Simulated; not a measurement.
**TlF (001): surface energy and levels**

Aim: for TlF, find the bulk's equilibrium cell, then cut the (001) surface, relax it and get its surface energy and levels.

Computed with an electronic-structure code (DFT PBE, scalar-relativistic, plane waves, PAW, unless a step's input says otherwise).

## 1. The structure to begin with

The structure is tetragonal, space group I4/mmm (No. 139). Conventional cell: a = 3.771 Å, b = 3.771 Å, c = 6.115 Å, α = 90.00°, β = 90.00°, γ = 90.00°. Around Tl (site symmetry 4/mmm) lie 6 F at 2.67 to 3.06 Å. F (site symmetry 4/mmm) is surrounded by 6 Tl at 2.67 to 3.06 Å.

Coordinates:

```cif
data_structure
_symmetry_space_group_name_H-M 'P 1'
_symmetry_Int_Tables_number 1
_cell_length_a 4.0569
_cell_length_b 4.0569
_cell_length_c 4.0569
_cell_angle_alpha 124.610
_cell_angle_beta 124.610
_cell_angle_gamma 82.185
_cell_volume 43.48
loop_
_atom_site_label
_atom_site_type_symbol
_atom_site_fract_x
_atom_site_fract_y
_atom_site_fract_z
_atom_site_occupancy
Tl1 Tl 0.00000 0.00000 0.00000 1
F1 F 0.50000 0.50000 0.00000 1
```

The structure comes from the Crystallography Open Database.

## 2. Quick check of gap, pressure and forces

File input.yaml:

```yaml
crystal:
  lattice:
    - [-1.8855000237, 1.8855000237, 3.0575000385]
    - [1.8855000237, -1.8855000237, 3.0575000385]
    - [1.8855000237, 1.8855000237, -3.0575000385]
  atoms:
    - { symbol: Tl, position: [0.0, 0.0, 0.0] }
    - { symbol: F, position: [0.5, 0.5, 0.0] }
basis:
  ecutwfc: 420
kpoints:
  mp_grid: { grid: [6, 6, 6] }
hamiltonian:
  xc: pbe
scf:
  occupations: { method: gaussian, width: 0.1 }
output:
  forces: true
  stress: true
  eigenvalues: true
```

Started as:

```console
$ dft run input.yaml --threads 2 --pin off --max-ram 5632MiB --backend cpu --events-out ev --progress --plain --runs-dir out
```

What it wrote, cut to the lines that bear on the results:

```text
[...]
SCF converged after 6 iterations
Free energy (F): -12253.052879 eV
[...]
E sigma→0 (E₀):  -12253.052879 eV
Fermi energy:    6.591431 eV
[...]
--- Forces (eV/Å), atoms counted from 1 ---
  atom   1  Tl    -0.00000000     0.00000000     0.00000000
  atom   2  F      0.00000000     0.00000000     0.00000000
[...]
--- Stress (GPa, compression-positive) ---
        5.189962      -0.000000      -0.000000
       -0.000000       5.189962      -0.000000
       -0.000000       0.000000      -0.094989
  P = ⅓ Tr σ = 3.4283 GPa (34.283 kbar)
--- Band table (eV; the first three rows and the last of 30) ---
  k-point 0: bands = ["-15.6282", "-4.0143", "-3.9556", "-3.9556", "-3.9391", "-3.7723", "0.6551", "2.7751", "2.7751", "3.0607", "14.1996", "15.9584", "15.9584", "17.8949"]
[...]
```

Run time: 1.1 s. Hardware: 2 threads of Arm Neoverse V2, shared host; peak memory 0.28 GiB.

From the probe: pressure 3.4 GPa, largest force 0.00 eV/Å, gap on this mesh 1.97 eV. The gap decides the next run's mesh: 10×10×10 points and a smearing of 0.02 eV.

## 3. Relaxing cell and atoms

Changes to input.yaml since step 2:

```diff
@@ -11,3 +11,3 @@
 kpoints:
-  mp_grid: { grid: [6, 6, 6] }
+  mp_grid: { grid: [10, 10, 10] }
 hamiltonian:
@@ -15,3 +15,3 @@
 scf:
-  occupations: { method: gaussian, width: 0.1 }
+  occupations: { method: gaussian, width: 0.02 }
 output:
@@ -20 +20,6 @@
   eigenvalues: true
+relax:
+  adjacent_minimum: "off"
+  f_tol: 0.005
+  max_steps: 80
+  cell: { stress_tol: 0.05 }
```

Started as:

```console
$ dft run input.yaml --threads 2 --pin off --max-ram 5632MiB --backend cpu --events-out ev --progress --plain --runs-dir out
```

What it wrote:

```text
Warning: RAYON_NUM_THREADS=2 ignored (pool sized by the plan → 2); use --threads N
Engine: dft, aarch64-unknown-linux-gnu
Pseudopotentials: kind: paw
Pseudopotential: Tl, paw, valence charge 13, recommended cutoff 420 eV (normal), Tl.paw
Pseudopotential: F, paw, valence charge 7, recommended cutoff 420 eV (normal), F.paw
Functional definition: PBE
  parameter kappa = 0.804
  parameter beta = 0.06672455060314922
  exchange = pbe_x(kappa = kappa, mu = beta*pi^2/3)
  correlation = pbe_c(beta = beta)
Crystal: 2 atoms, lattice volume = 43.479 Å³
Basis set: ecut = 420 eV, 831 PW (Γ), exchange–correlation on 60×60×60 points (8 copies of the dense FFT grid, shifted against one another)
Bands: 14, of which v1, the nominal top of the filled ones, is band 10 counted from 1 (9 counted from 0)
Symmetry: 16 space group operations
Space group: I4/mmm (ITA 139), of the structure as read, at distance tolerance 3.5e-5 Å
k-points: 102 of 1000
Non-local potential: Tl, projectors of the file, l = 0: 2, l = 1: 2, l = 2: 2, l = 3: 1
Non-local potential: F, projectors of the file, l = 0: 2, l = 1: 2, l = 2: 1
PAW form: soft (Blöchl's): semilocal exchange-correlation on the pseudo side does not see the compensation charge
PAW one-centre angular grid: Tl, 590 points (default); XC on 64 Gauss nodes
PAW one-centre angular grid: F, 110 points (default); XC on 64 Gauss nodes
Initial density: superposition of atomic densities (neutral atoms: chi_scale 0, normalization atom), corrected by the library's trained network
Initial wavefunctions: pseudopotential atomic-orbital guess
Functional: x = pbe(κ = 0.804, μ = 0.2195149727645171), c = pbe(β = 0.06672455060314922)
SCF iter   1: F=—  HF=-12253.053553 eV  |F-HF|=—  |Δ(HF+E_count)|=         —  Δρ=1.73e-3  dr2=2.47e-4  ethr=1.77e-3  ⟨swp⟩=6.0  Hψ=7732  notcnv=0
preconditioner: auto → none  [insulator: Δε(μ)=1.969 eV  Ē_g=15.361 eV  σ=0.020 eV  W_gap=1.00  n_scr=14 (ndim 8)  ℏωp=25.2 eV  f_vac=0.041  D(μ)=0.00/eV (n_scr^D=0)  ε∞_Penn≈3.7]
SCF iter   2: F=—  HF=-12253.053002 eV  |F-HF|=—  |Δ(HF+E_count)|=   5.51e-4  Δρ=8.04e-4  dr2=5.12e-5  ethr=1.24e-6  ⟨swp⟩=2.0  Hψ=3377  notcnv=0
SCF iter   3: F=—  HF=-12253.053059 eV  |F-HF|=—  |Δ(HF+E_count)|=   5.71e-5  Δρ=3.48e-4  dr2=3.84e-5  ethr=2.56e-7  ⟨swp⟩=2.0  Hψ=2448  notcnv=0
SCF iter   4: F=—  HF=-12253.053050 eV  |F-HF|=—  |Δ(HF+E_count)|=   8.87e-6  Δρ=4.51e-5  dr2=3.38e-7  ethr=1.92e-7  ⟨swp⟩=2.0  Hψ=2282  notcnv=0
iter 5 did not close the SCF: its close was put off for the readings that it lacked (scf_convergence_deferred on its scf_iter line)
SCF iter   5: F=-12253.053051 eV  HF=-12253.053051 eV  |F-HF|=1.15e-7  |Δ(HF+E_count)|=   5.80e-7  Δρ=1.35e-5  dr2=2.93e-8  ethr=1.69e-9  ⟨swp⟩=2.0  Hψ=1836  notcnv=0
SCF iter   6: F=-12253.053051 eV  HF=-12253.053051 eV  |F-HF|=2.36e-10  |Δ(HF+E_count)|=   1.21e-7  Δρ=2.09e-6  dr2=1.74e-9  ethr=1.46e-10  ⟨swp⟩=2.0  Hψ=4890  notcnv=0
SCF 1 converged in 6 iterations: F = -12253.053051 eV  dr2 = 1.74e-9
relax step   1: F+E_penalty+E_count = -12253.05305064 eV  Δ(F+E_penalty+E_count) = +0.000e0 eV  max|allowed force component| = 2.584e-29 eV/Å  Δτ_max = 0.0000 Å  P = +3.422 GPa  Ω = 43.479 Å³  (6 SCF iters, dr2 threshold 1.00e-7 eV, accepted)
Crystal: 2 atoms, lattice volume = 47.753 Å³
Basis set: ecut = 420 eV, 927 PW (Γ), exchange–correlation on 60×60×60 points (8 copies of the dense FFT grid, shifted against one another)
Initial density: handed on by an earlier stage of this run
Initial wavefunctions: those handed on with the density
iter 1 solved again at ethr=3.73e-4 eV; its pass at ethr=3.10e-3 eV (dr2=7.47e-2 eV) is discarded
SCF iter   1: F=—  HF=-12253.120586 eV  |F-HF|=—  |Δ(HF+E_count)|=         —  Δρ=1.09e-2  dr2=7.48e-2  ethr=3.73e-4  ⟨swp⟩=1.0  Hψ=10967  notcnv=0
preconditioner: auto → none  [insulator: Δε(μ)=2.541 eV  Ē_g=14.962 eV  σ=0.020 eV  W_gap=1.00  n_scr=14 (ndim 8)  ℏωp=24.0 eV  f_vac=0.066  D(μ)=0.00/eV (n_scr^D=0)  ε∞_Penn≈3.6]
SCF iter   2: F=—  HF=-12253.111282 eV  |F-HF|=—  |Δ(HF+E_count)|=   9.30e-3  Δρ=1.40e-2  dr2=5.48e-2  ethr=3.73e-4  ⟨swp⟩=2.0  Hψ=2860  notcnv=0
SCF iter   3: F=—  HF=-12253.098782 eV  |F-HF|=—  |Δ(HF+E_count)|=   1.25e-2  Δρ=2.20e-3  dr2=1.59e-3  ethr=2.74e-4  ⟨swp⟩=2.0  Hψ=2882  notcnv=0
SCF iter   4: F=—  HF=-12253.098173 eV  |F-HF|=—  |Δ(HF+E_count)|=   6.09e-4  Δρ=4.60e-4  dr2=5.03e-5  ethr=7.94e-6  ⟨swp⟩=2.7  Hψ=2223  notcnv=0
SCF iter   5: F=—  HF=-12253.098173 eV  |F-HF|=—  |Δ(HF+E_count)|=   1.91e-7  Δρ=7.49e-5  dr2=1.71e-6  ethr=2.51e-7  ⟨swp⟩=2.0  Hψ=2448  notcnv=0
SCF iter   6: F=—  HF=-12253.098175 eV  |F-HF|=—  |Δ(HF+E_count)|=   2.05e-6  Δρ=2.65e-5  dr2=3.04e-7  ethr=1.00e-9  ⟨swp⟩=6.9  Hψ=7083  notcnv=0
SCF iter   7: F=-12253.098175 eV  HF=-12253.098175 eV  |F-HF|=6.87e-9  |Δ(HF+E_count)|=   7.55e-8  Δρ=4.37e-6  dr2=7.93e-9  ethr=1.00e-9  ⟨swp⟩=4.0  Hψ=4270  notcnv=0
SCF 2 converged in 7 iterations: F = -12253.098175 eV  dr2 = 7.93e-9
relax step   2: F+E_penalty+E_count = -12253.09817522 eV  Δ(F+E_penalty+E_count) = -4.512e-2 eV  max|allowed force component| = 1.242e-29 eV/Å  Δτ_max = 0.0000 Å  P = -1.136 GPa  Ω = 47.753 Å³  energy of the carried Pulay correction = -8.048e-3 eV  (7 SCF iters, dr2 threshold 2.00e-7 eV, accepted)
Crystal: 2 atoms, lattice volume = 46.505 Å³
Basis set: ecut = 420 eV, 909 PW (Γ), exchange–correlation on 60×60×60 points (8 copies of the dense FFT grid, shifted against one another)
iter 1 solved again at ethr=3.37e-5 eV; its pass at ethr=3.10e-3 eV (dr2=6.75e-3 eV) is discarded
SCF iter   1: F=—  HF=-12253.112627 eV  |F-HF|=—  |Δ(HF+E_count)|=         —  Δρ=3.55e-3  dr2=6.77e-3  ethr=3.37e-5  ⟨swp⟩=1.8  Hψ=9951  notcnv=0
preconditioner: auto → none  [insulator: Δε(μ)=2.192 eV  Ē_g=14.999 eV  σ=0.020 eV  W_gap=1.00  n_scr=14 (ndim 8)  ℏωp=24.4 eV  f_vac=0.053  D(μ)=0.00/eV (n_scr^D=0)  ε∞_Penn≈3.6]
SCF iter   2: F=—  HF=-12253.112055 eV  |F-HF|=—  |Δ(HF+E_count)|=   5.72e-4  Δρ=4.31e-3  dr2=5.22e-3  ethr=3.37e-5  ⟨swp⟩=2.0  Hψ=2857  notcnv=0
SCF iter   3: F=—  HF=-12253.110803 eV  |F-HF|=—  |Δ(HF+E_count)|=   1.25e-3  Δρ=6.81e-4  dr2=1.03e-4  ethr=2.61e-5  ⟨swp⟩=2.0  Hψ=2358  notcnv=0
SCF iter   4: F=—  HF=-12253.110770 eV  |F-HF|=—  |Δ(HF+E_count)|=   3.34e-5  Δρ=5.75e-5  dr2=1.07e-6  ethr=5.17e-7  ⟨swp⟩=2.0  Hψ=1933  notcnv=0
SCF iter   5: F=-12253.110770 eV  HF=-12253.110770 eV  |F-HF|=1.48e-7  |Δ(HF+E_count)|=   6.01e-7  Δρ=1.78e-5  dr2=7.97e-8  ethr=1.00e-9  ⟨swp⟩=5.4  Hψ=6682  notcnv=0
SCF 3 converged in 5 iterations: F = -12253.110770 eV  dr2 = 7.97e-8
relax step   3: F+E_penalty+E_count = -12253.11077027 eV  Δ(F+E_penalty+E_count) = -1.260e-2 eV  max|allowed force component| = 9.861e-32 eV/Å  Δτ_max = 0.0000 Å  P = -0.430 GPa  Ω = 46.505 Å³  energy of the carried Pulay correction = -5.880e-3 eV  (5 SCF iters, dr2 threshold 2.00e-7 eV, accepted)
[... from here on, the SCF cycles and remarks between the steps are left out ...]
relax step   4: F+E_penalty+E_count = -12253.11976270 eV  Δ(F+E_penalty+E_count) = -8.992e-3 eV  max|allowed force component| = 4.930e-32 eV/Å  Δτ_max = 0.0000 Å  P = +0.534 GPa  Ω = 44.819 Å³  energy of the carried Pulay correction = -2.917e-3 eV  (6 SCF iters, dr2 threshold 2.00e-7 eV, accepted)
relax step   5: F+E_penalty+E_count = -12253.11959594 eV  Δ(F+E_penalty+E_count) = +1.668e-4 eV  max|allowed force component| = 1.144e-29 eV/Å  Δτ_max = 0.0000 Å  P = -0.014 GPa  Ω = 45.453 Å³  energy of the carried Pulay correction = -4.100e-3 eV  (5 SCF iters, dr2 threshold 2.00e-7 eV, accepted)
relax step   6: F+E_penalty+E_count = -12253.13231590 eV  Δ(F+E_penalty+E_count) = -1.272e-2 eV  max|allowed force component| = 1.144e-29 eV/Å  Δτ_max = 0.0000 Å  P = +0.409 GPa  Ω = 45.453 Å³  stress off target by 6.20e-1 GPa  SCF on the basis re-selected at this cell (its energy is not comparable with the rows above)  (6 SCF iters)
relax step   7: F+E_penalty+E_count = -12253.13315107 eV  Δ(F+E_penalty+E_count) = -8.352e-4 eV  max|allowed force component| = 9.417e-30 eV/Å  Δτ_max = 0.0000 Å  P = +0.079 GPa  Ω = 45.879 Å³  energy of the carried Pulay correction = -8.173e-4 eV  (5 SCF iters, dr2 threshold 2.00e-7 eV, accepted)
relax step   8: F+E_penalty+E_count = -12253.13304007 eV  Δ(F+E_penalty+E_count) = +1.110e-4 eV  max|allowed force component| = 1.381e-30 eV/Å  Δτ_max = 0.0000 Å  P = +0.009 GPa  Ω = 45.977 Å³  energy of the carried Pulay correction = -1.014e-3 eV  (4 SCF iters, dr2 threshold 4.07e-8 eV, accepted)
relax step   9: F+E_penalty+E_count = -12253.13419881 eV  Δ(F+E_penalty+E_count) = -1.159e-3 eV  max|allowed force component| = 3.155e-30 eV/Å  Δτ_max = 0.0000 Å  P = +0.022 GPa  Ω = 45.977 Å³  stress off target by 5.37e-2 GPa  SCF on the basis re-selected at this cell (its energy is not comparable with the rows above)  (6 SCF iters)
relax step  10: F+E_penalty+E_count = -12253.13417107 eV  Δ(F+E_penalty+E_count) = +2.774e-5 eV  max|allowed force component| = 2.564e-29 eV/Å  Δτ_max = 0.0000 Å  P = -0.000 GPa  Ω = 46.008 Å³  energy of the carried Pulay correction = -5.690e-5 eV  (5 SCF iters, dr2 threshold 7.20e-9 eV, accepted)
iter 1 solved again at ethr=6.06e-8 eV; its pass at ethr=3.10e-3 eV (dr2=1.21e-5 eV) is discarded
SCF iter   1: F=—  HF=-12253.134237 eV  |F-HF|=—  |Δ(HF+E_count)|=         —  Δρ=1.11e-5  dr2=8.37e-9  ethr=6.06e-8  ⟨swp⟩=3.0  Hψ=12079  notcnv=0
preconditioner: auto → none  [insulator: Δε(μ)=2.249 eV  Ē_g=15.049 eV  σ=0.020 eV  W_gap=1.00  n_scr=14 (ndim 8)  ℏωp=24.5 eV  f_vac=0.044  D(μ)=0.00/eV (n_scr^D=0)  ε∞_Penn≈3.6]
SCF iter   2: F=—  HF=-12253.134224 eV  |F-HF|=—  |Δ(HF+E_count)|=   1.28e-5  Δρ=5.71e-6  dr2=4.58e-9  ethr=4.19e-11  ⟨swp⟩=2.0  Hψ=2448  notcnv=0
SCF iter   3: F=—  HF=-12253.134224 eV  |F-HF|=—  |Δ(HF+E_count)|=   4.10e-9  Δρ=3.52e-6  dr2=1.85e-9  ethr=2.29e-11  ⟨swp⟩=2.0  Hψ=2446  notcnv=0
SCF iter   4: F=-12253.134224 eV  HF=-12253.134224 eV  |F-HF|=2.00e-11  |Δ(HF+E_count)|=   1.51e-9  Δρ=2.97e-7  dr2=1.13e-11  ethr=1.00e-12  ⟨swp⟩=4.0  Hψ=6711  notcnv=0
SCF 11 converged in 4 iterations: F = -12253.134224 eV  dr2 = 1.13e-11
relax step  11: F+E_penalty+E_count = -12253.13422406 eV  Δ(F+E_penalty+E_count) = -5.299e-5 eV  max|allowed force component| = 1.302e-29 eV/Å  Δτ_max = 0.0000 Å  P = +0.001 GPa  Ω = 46.008 Å³  stress off target by 1.23e-2 GPa  SCF on the basis re-selected at this cell (its energy is not comparable with the rows above)  (4 SCF iters)
basis re-selected at this cell: Δ(F+E_penalty+E_count) = -5.299e-5 eV, ΔP = +0.001 GPa vs the last step (what re-selecting the basis moved, of the pressure what is left beyond the Pulay correction that the steps carried, after the strain that the cell walked since its last selection, with what the two solves' SCF thresholds leave and, on support functions, any second-order correction that the steps lacked; it is no measure of the basis error at this ecutwfc). This SCF's stress stands 1.23e-2 GPa from its target on what of the cell is left free (relax.cell.stress_tol is 5.00e-2 GPa) and its largest allowed force component is 1.30e-29 eV/Å (relax.f_tol is 5.00e-3 eV/Å): within both
SCF converged after 4 iterations
Free energy (F): -12253.134224 eV
Harris-Foulkes:  -12253.134224 eV  (|F-HF|=2.00e-11)
Internal energy: -12253.134224 eV  (E = F + TS)
E sigma→0 (E₀):  -12253.134224 eV
Fermi energy:    5.810614 eV
--- Per-component energies (eV) ---
  E_band       = -60.003212
  E_kinetic    = 536.990983
  E_local      = -1575.360662  (includes V_loc(G=0)·N_el)
  E_nonlocal   = 391.339015
  E_hartree    = 583.060528
  E_xc         = -311.077058
  E_vxc        = -244.570183  (∫ρ·V_xc dr)
  E_paw        = -10361.897920  (= ΣΔE_a)
  E_vpaw       = -334.525469  (= ΣTr[D̂ρ^β])
  E_aug_tail   = 0.002089  (compensation charges beyond the density's cutoff)
  E_ewald      = -1516.191198
  E_smearing   = -0.000000  (= −TS)
  E_closure    = 0.000000  (closes the sum)
  Σ components = -12253.134224   (vs F -12253.134224, Δ=0.00e0)
--- Forces (eV/Å), atoms counted from 1 ---
  atom   1  Tl     0.00000000     0.00000000     0.00000000
  atom   2  F      0.00000000     0.00000000    -0.00000000
  max |Σ_I F_I| component: 2.45e-29 eV/Å
--- Stress (GPa, compression-positive) ---
        0.006900       0.000000       0.000000
        0.000000       0.006900      -0.000000
        0.000000       0.000000      -0.012258
  P = ⅓ Tr σ = 0.0005 GPa (0.005 kbar)
--- Band table (eV; the first three rows and the last of 102) ---
  k-point 0: bands = ["-15.9523", "-4.6857", "-4.6856", "-4.6856", "-4.5811", "-4.5802", "0.0430", "2.5243", "2.5243", "2.5260", "14.1625", "14.1708", "14.1708", "17.0493"]
  k-point 1: bands = ["-15.9454", "-4.6935", "-4.6718", "-4.6718", "-4.6004", "-4.5747", "0.0232", "2.5030", "2.5048", "2.7840", "12.8989", "13.6438", "13.6505", "16.0054"]
  k-point 2: bands = ["-15.9292", "-4.7142", "-4.6342", "-4.6340", "-4.6320", "-4.5584", "0.0885", "2.4392", "2.4412", "3.2870", "10.8674", "12.7977", "12.8028", "14.9870"]
  k-point 101: bands = ["-15.8995", "-4.7683", "-4.5738", "-4.5238", "-4.5238", "-4.5151", "1.5529", "2.2169", "2.2169", "2.2304", "8.7309", "11.6711", "11.6711", "13.7141"]
--- Relaxed structure (8 steps of the walk, 8 accepted, 3 SCFs on fresh bases) ---
  F+E_penalty+E_count = -12253.13422406 eV   max|allowed force component| = 1.302e-29 eV/Å   (the final SCF, on the basis selected at the relaxed cell)
  cell:  # Å, volume = 46.0077 Å³
    - [-2.0105723577531407, 2.0105723577531407, 2.845318670901395]
    - [2.0105723577531407, -2.0105723577531407, 2.845318670901395]
    - [2.0105723577531407, 2.0105723577531407, -2.845318670901395]
  atoms:
    - { symbol: Tl, position: [-6.299034898236962e-35, -3.7329597525628407e-35, 2.566075145674121e-35] }
    - { symbol: F, position: [0.49999999999999994, 0.49999999999999994, -2.732249511944398e-35] }
```

Run time: 18 s. Hardware: 2 threads of Arm Neoverse V2, shared host; peak memory 0.35 GiB.

The steps of the relaxation:

```
step  energy from step 1 (eV/cell)  largest force component (eV/Å)  pressure (GPa)  volume (Å³)
   1                        0.0000                          0.0000            3.42        43.48
   2                       -0.0451                          0.0000           -1.14        47.75
   3                       -0.0577                          0.0000           -0.43        46.50
   4                       -0.0667                          0.0000            0.53        44.82
   5                       -0.0665                          0.0000           -0.01        45.45
   6                       -0.0793                          0.0000            0.41        45.45
   7                       -0.0801                          0.0000            0.08        45.88
   8                       -0.0800                          0.0000            0.01        45.98
   9                       -0.0811                          0.0000            0.02        45.98
  10                       -0.0811                          0.0000            0.00        46.01
  11                       -0.0812                          0.0000            0.00        46.01
```

Step 1 is the start. Steps 6, 9, 11 each repeat the geometry before them on a plane-wave basis chosen anew, so the energy can jump there without any move.

Lengths and angles in the start's conventional setting:

|  | before | after | change |
| --- | --- | --- | --- |
| a (Å) | 3.771 | 4.021 | +6.6 % |
| b (Å) | 3.771 | 4.021 | +6.6 % |
| c (Å) | 6.115 | 5.691 | -6.9 % |
| volume (Å³/atom) | 21.74 | 23.00 | +5.8 % |
| shortest distance (Å) | 2.666 | 2.843 | +6.6 % |
| space group (0.01 Å) | I4/mmm | Fm-3m | changed |

Forces and stress were held to the start's 16 operations: a distortion of lower symmetry was not tested.

(Continued in part 2 of 4.)
